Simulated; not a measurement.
**InSe (R3m): SCF with some post-processing, by script**

Wanted for InSe (R3m): an SCF with some post-processing.

The COD entry's cell or inner coordinates are ideal or old and differ from later refinements, so a difference from it is no clean test against experiment.

Computed with the Python package of the program. Level of theory: DFT r2SCAN, plane waves, PAW.

### 1 The system

Symmetry: R3m, No. 160, trigonal system. The conventional cell has a = 4.000 Å, b = 4.000 Å, c = 25.320 Å, α = 90.00°, β = 90.00°, γ = 120.00°. In (site symmetry 3m) is surrounded by 3 Se at 2.64 Å and 1 In at 2.82 Å. In (site symmetry 3m) is surrounded by 3 Se at 2.63 Å and 1 In at 2.82 Å. Se (site symmetry 3m) has 3 In at 2.64 Å in its first shell of neighbours. Around Se (site symmetry 3m) lie 3 In at 2.63 Å.

No structure file is read: the coordinates are typed or built in the script.

### 2 Script

File run_report.py:

```python
# -*- coding: utf-8 -*-
"""One SCF of InSe and its post-processing."""

from pathlib import Path

import dft as az
import numpy as np
from pymatgen.core import Structure
from scipy.ndimage import map_coordinates

lattice = az.Lattice.of(
    (2.0, 1.154701, 8.44),
    (-2.0, 1.154701, 8.44),
    (0.0, -2.309401, 8.44),
)
sites = [
    ("In", (0.0, 0.0, 0.0)),
    ("In", (0.1114, 0.1114, 0.1114)),
    ("Se", (0.6165, 0.6165, 0.6165)),
    ("Se", (0.8281, 0.8281, 0.8281)),
]
cell = az.Crystal(lattice=lattice)
for symbol, position in sites:
    cell = cell.atom(symbol, position)

setup = (
    cell.calculation()
    .functional(az.Functional.R2SCAN)
    .kpoints(6)
    .occupations("fermi_dirac", width=0.05)
    .compute(density=True, bader_charges=True, potential=True, electron_localization_function=True, output_files={"volumetric_format": "npy"}, electric_field_gradient=True)
)
res = setup.run()
r = res.report

n_atoms = len(r["lattice"]["sites"])
print("F =", round(r["free_energy_ev"], 4), "eV for", n_atoms, "atoms")
print("E(sigma -> 0) =", round(r["energy_sigma0_ev"], 4), "eV, TS =", round(r["entropy_ts_ev"], 5), "eV")
print("closed by", r["closed_by"], "after", r["n_iterations"], "iterations")

final = Structure(res.lattice.cell_ang, [s.symbol for s in res.lattice.sites], [s.position_frac for s in res.lattice.sites])
# smooth valence density along the shortest bond of atom 0
rho = res.density()
total = sum(channel.density_e_per_ang3 for channel in rho.channels[:2])
grid_cell = np.asarray(rho.fft_grid_basis) @ res.lattice.cell_ang
partner = min(final.get_neighbors(final[0], 5.0), key=lambda n: n.nn_distance)
line = np.linspace(final[0].coords, partner.coords, 9)
points = (line @ np.linalg.inv(grid_cell)) * rho.dims
values = map_coordinates(total, points.T, order=3, mode="grid-wrap")
print(f"from {final[0].specie} to {partner.specie}, {partner.nn_distance:.3f} A")
for t, value in zip(np.linspace(0, partner.nn_distance, 9), values):
    print(f"{t:7.3f} A  {value:9.4f} e/A^3")

charges = res.bader_charges()
for atom in charges.atoms:
    print(f"Bader charge {atom.symbol:2s} {atom.partial_charge_e:+.3f} e")

folder = Path(res.write_results("fields"))
print("densities in e/A^3, potentials in eV, ELF without unit")
for name in sorted(p.name for p in folder.glob("*.npy")):
    field = np.load(folder / name)
    print(f"{name:16s} {str(field.shape):16s} min {field.min():10.4f}  mean {field.mean():10.4f}  max {field.max():10.4f}")

for row in r["efg"]:
    print({k: round(v, 4) if isinstance(v, float) else v for k, v in row.items() if not isinstance(v, (list, dict))})
```

### 3 The calls as engine input

The package turns the script's settings into the engine's input:

```yaml
crystal:
  lattice:
    - [2.0, 1.154701, 8.44]
    - [-2.0, 1.154701, 8.44]
    - [0.0, -2.309401, 8.44]
  atoms:
    - { symbol: In, position: [0.0, 0.0, 0.0] }
    - { symbol: In, position: [0.1114, 0.1114, 0.1114] }
    - { symbol: Se, position: [0.6165, 0.6165, 0.6165] }
    - { symbol: Se, position: [0.8281, 0.8281, 0.8281] }
kpoints:
  mp_grid:
    grid: [6, 6, 6]
hamiltonian:
  xc: r2scan
scf:
  occupations:
    method: fermi_dirac
    width: 0.05
output:
  write_density: true
  write_potential: true
  volumetric_format: npy
  elf: true
  bader: true
  efg: {}
```

### 4 The run

Started as:

```sh
python run_report.py
```

Standard output:

```text
DeckWarning: basis.ecutwfc = 500 eV, auto-derived from the records' recommended cutoffs: set by In (their level for a meta-GGA)
DeckWarning: In: output.efg is read without spin–orbit coupling, which moves field gradients at and beside such atoms by some per cent and up to a factor of two; PAW files take it under magnetization.noncollinear and magnetization.spin_orbit
F = -22182.5882 eV for 4 atoms
E(sigma -> 0) = -22182.5882 eV, TS = 0.0 eV
closed by deck_thresholds after 7 iterations
from In to Se, 2.636 A
  0.000 A    13.1192 e/A^3
  0.329 A     8.4828 e/A^3
  0.659 A     2.5314 e/A^3
  0.988 A     0.5558 e/A^3
  1.318 A     0.4118 e/A^3
  1.647 A     0.6781 e/A^3
  1.977 A     2.1493 e/A^3
  2.306 A    17.2288 e/A^3
  2.636 A    45.2128 e/A^3
Bader charge In +0.767 e
Bader charge In +0.767 e
Bader charge Se -0.767 e
Bader charge Se -0.767 e
densities in e/A^3, potentials in eV, ELF without unit
elf.npy          (30, 64, 30)     min     0.0002  mean     0.2999  max     0.8768
rho.npy          (30, 64, 30)     min     0.0071  mean     0.4959  max    44.8746
v_es.npy         (30, 64, 30)     min   -36.7802  mean     5.0936  max    12.0386
v_tot.npy        (30, 64, 30)     min   -70.4111  mean    -4.3772  max     9.1559
{'site': 1, 'element': 'In', 'v_zz_1e21_v_m2': -11.2903, 'eta': 0.0, 'by_run_symmetry': 'allowed', 'electrostatic_potential_v': -7936.3526}
{'site': 2, 'element': 'In', 'v_zz_1e21_v_m2': -11.2748, 'eta': 0.0, 'by_run_symmetry': 'allowed', 'electrostatic_potential_v': -7936.3499}
{'site': 3, 'element': 'Se', 'v_zz_1e21_v_m2': -6.1889, 'eta': 0.0, 'by_run_symmetry': 'allowed', 'electrostatic_potential_v': -4710.3613}
{'site': 4, 'element': 'Se', 'v_zz_1e21_v_m2': -6.6435, 'eta': 0.0, 'by_run_symmetry': 'allowed', 'electrostatic_potential_v': -4710.3538}
```

(Warnings from the package without file and line.)

Run time: 42 s. Hardware: 1 thread of Intel Xeon 6975P-C (Granite Rapids), shared host; peak memory 0.74 GiB.

### 5 Size and end state of the run

The report of the run holds:

| item | value |
| --- | --- |
| SCF cycles in all | 7 |
| k-points solved | 32 |
| plane waves | 2965 |
| bands | 35 |
| valence electrons | 58 |
| free energy (eV) | -22182.58816 |
| Fermi level (eV) | 7.485 |
| lowest empty less highest filled level on the mesh, by band count (eV) | 0.867 |

### 6 Real-space pictures

The maps below are laid out on this run's own conventional cell (a, b, c = 4.000, 4.000, 25.320 Å).

Density in a lattice plane of the grid's cell (edges 4.00 and 25.32 Å, at 0.000 of the third edge), which holds In and Se.

Ten even steps from '0' (0.01 e/Å³) to '9' (13.12 e/Å³):
```
000000
000000
300000
100000
000000
000000
000000
800000
000000
000000
000000
000000
000000
000000
000000
000000
000000
710001
000000
910001
```
Columns run along the first of these edges and rows up along the second, over one cell in 6 and 20 even steps from the bottom left corner. Atoms in the plane (fractional): In at (0.00, 0.00), In at (0.00, 0.11), Se at (0.00, 0.62), Se at (0.00, 0.83).

ELF in the same plane.

Ten even steps from '0' (0.00) to '9' (0.83):
```
127872
100300
896069
895159
112321
013431
884148
696069
410101
017971
012221
003430
012221
016861
004740
003530
227872
022122
564046
022322
```
Columns run along the first of these edges and rows up along the second, over one cell in 6 and 20 even steps from the bottom left corner. Atoms in the plane (fractional): In at (0.00, 0.00), In at (0.00, 0.11), Se at (0.00, 0.62), Se at (0.00, 0.83).

Both are smooth fields of the valence electrons: close to the nuclei they are not physical.

Outside the cores ELF peaks at 0.88 beside Se, off the lines to its neighbours, 0.9 Å from Se; 0.81 on the Se–In line, 0.9 Å from Se; 0.63 between the atoms, 1.5 Å from In.

### 7 Results

| quantity | value |
| --- | --- |
| free energy | -22182.5882 eV (-5545.6470 eV/atom) |
| Bader charges | In +0.77, Se -0.77 e |
| highest ELF outside the cores | 0.88, beside Se, off the lines to its neighbours |

In words: Bader charges reach 0.8 e, yet ELF peaks on the Se–In line (0.81): the bond is polar, with a covalent part. Reading the output:
- Of the deposited cell: the entry's cell lengths or inner coordinates differ somewhat from later room-temperature determinations.
- Densities and potentials on the grid are those of the valence electrons, and inside the cores they hang on the potentials used.
